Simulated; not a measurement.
Program: an electronic-structure code.

Input file:

```yaml
crystal:
  lattice:
    - [5.523918, 0.0, 0.0]
    - [0.0, 7.812, 0.0]
    - [0.0, 0.0, 15.142939]
  atoms:
    - { symbol: Na, position: [0.0, 0.0, 0.0660374] }
    - { symbol: Nb, position: [0.5, 0.25, 0.0660374] }
    - { symbol: O, position: [0.5, 0.0, 0.0660374] }
    - { symbol: O, position: [0.82876922, 0.24878662, 0.06940238] }
    - { symbol: O, position: [0.35558145, 0.25804538, 0.17174388] }
    - { symbol: Na, position: [0.50689097, 8.43e-06, 0.33806175] }
    - { symbol: Nb, position: [1.05752587, 0.25580355, 0.27234306] }
    - { symbol: O, position: [1.1034254, -1.53e-06, 0.24590632] }
    - { symbol: O, position: [0.22529628, 0.24916111, 0.38310757] }
    - { symbol: O, position: [0.74682021, 0.23405519, 0.29847095] }
    - { symbol: Na, position: [0.0, 0.5, 0.0660374] }
    - { symbol: Nb, position: [0.5, 0.75, 0.0660374] }
    - { symbol: O, position: [0.5, 0.5, 0.0660374] }
    - { symbol: O, position: [0.82877005, 0.75121386, 0.06940411] }
    - { symbol: O, position: [0.35559076, 0.74195504, 0.17174433] }
    - { symbol: Na, position: [0.59112747, 0.50000619, 0.25385566] }
    - { symbol: Nb, position: [1.0575177, 0.74423007, 0.27234512] }
    - { symbol: O, position: [1.01205261, 0.50000248, 0.21787175] }
    - { symbol: O, position: [0.22527748, 0.75085078, 0.38311138] }
    - { symbol: O, position: [0.74681149, 0.76595784, 0.29847613] }
    - { symbol: Pt, position: [0.22269453, 0.50000529, 0.38764921] }
basis:
  ecutwfc: 420.0
kpoints:
  mp_grid: { grid: [2, 2, 1] }
hamiltonian:
  xc: pbe
  dispersion: d3bj
scf:
  occupations: { method: fermi_dirac, width: 0.02 }
  lower_state_search: "off"
  max_iter: 56
neb:
  images: 5
  f_tol: 0.05
  initial_path: idpp
  max_iterations: 8
  constraints: [{ sites: [0, 1, 2, 10, 11, 12] }]
  final_atoms:
    - { symbol: Pt, position: [0.22269453, 1.00000529, 0.38764921] }
    - { symbol: O, position: [0.74682021, 0.73405519, 0.29847095] }
    - { symbol: O, position: [0.22529628, 0.74916111, 0.38310757] }
    - { symbol: O, position: [1.1034254, 0.49999847, 0.24590632] }
    - { symbol: Nb, position: [1.05752587, 0.75580355, 0.27234306] }
    - { symbol: Na, position: [0.50689097, 0.50000843, 0.33806175] }
    - { symbol: O, position: [0.35558145, 0.75804538, 0.17174388] }
    - { symbol: O, position: [0.82876922, 0.74878662, 0.06940238] }
    - { symbol: O, position: [0.5, 0.5, 0.0660374] }
    - { symbol: Nb, position: [0.5, 0.75, 0.0660374] }
    - { symbol: Na, position: [0.0, 0.5, 0.0660374] }
    - { symbol: O, position: [0.74681149, 0.26595784, 0.29847613] }
    - { symbol: O, position: [0.22527748, 0.25085078, 0.38311138] }
    - { symbol: O, position: [1.01205261, 2.48e-06, 0.21787175] }
    - { symbol: Nb, position: [1.0575177, 0.24423007, 0.27234512] }
    - { symbol: Na, position: [0.59112747, 6.19e-06, 0.25385566] }
    - { symbol: O, position: [0.35559076, 0.24195504, 0.17174433] }
    - { symbol: O, position: [0.82877005, 0.25121386, 0.06940411] }
    - { symbol: O, position: [0.5, 0.0, 0.0660374] }
    - { symbol: Nb, position: [0.5, 0.25, 0.0660374] }
    - { symbol: Na, position: [0.0, 0.0, 0.0660374] }
  order_check: true
```

Launched with:

```bash
$ dft run input.yaml --threads 2 --pin off --max-ram 5120MiB --backend cpu --events-out ev --progress --plain --runs-dir out
```

Problem. What does the program answer?

Solution. The program refused the input.

```
Error: 16 input errors — fix all and re-run
  1. invalid value for `neb.final_atoms`: atom 0 is Pt but atom 0 of crystal.atoms is Na — the final endpoint must list the same atoms in the same order
  2. invalid value for `neb.final_atoms`: atom 1 is O but atom 1 of crystal.atoms is Nb — the final endpoint must list the same atoms in the same order
  3. invalid value for `neb.final_atoms`: atom 2 component x is constrained but differs between the endpoints (Δ = -1.517e0 Å) — what is held must be identical in both
  4. invalid value for `neb.final_atoms`: atom 2 component y is constrained but differs between the endpoints (Δ = 5.852e0 Å) — what is held must be identical in both
  5. invalid value for `neb.final_atoms`: atom 2 component z is constrained but differs between the endpoints (Δ = 4.801e0 Å) — what is held must be identical in both
  6. invalid value for `neb.final_atoms`: atom 4 is Nb but atom 4 of crystal.atoms is O — the final endpoint must list the same atoms in the same order
  7. invalid value for `neb.final_atoms`: atom 6 is O but atom 6 of crystal.atoms is Nb — the final endpoint must list the same atoms in the same order
[...]
 14. invalid value for `neb.final_atoms`: atom 16 is O but atom 16 of crystal.atoms is Nb — the final endpoint must list the same atoms in the same order
 15. invalid value for `neb.final_atoms`: atom 19 is Nb but atom 19 of crystal.atoms is O — the final endpoint must list the same atoms in the same order
 16. invalid value for `neb.final_atoms`: atom 20 is Na but atom 20 of crystal.atoms is Pt — the final endpoint must list the same atoms in the same order
```

Cost: the PBE-D3(BJ) path search behind this (21 atoms in its input) lasted 0.02 s of wall time on 2 threads of Intel Xeon 6975P-C (Granite Rapids). The host was shared with other jobs. The program was a development build.
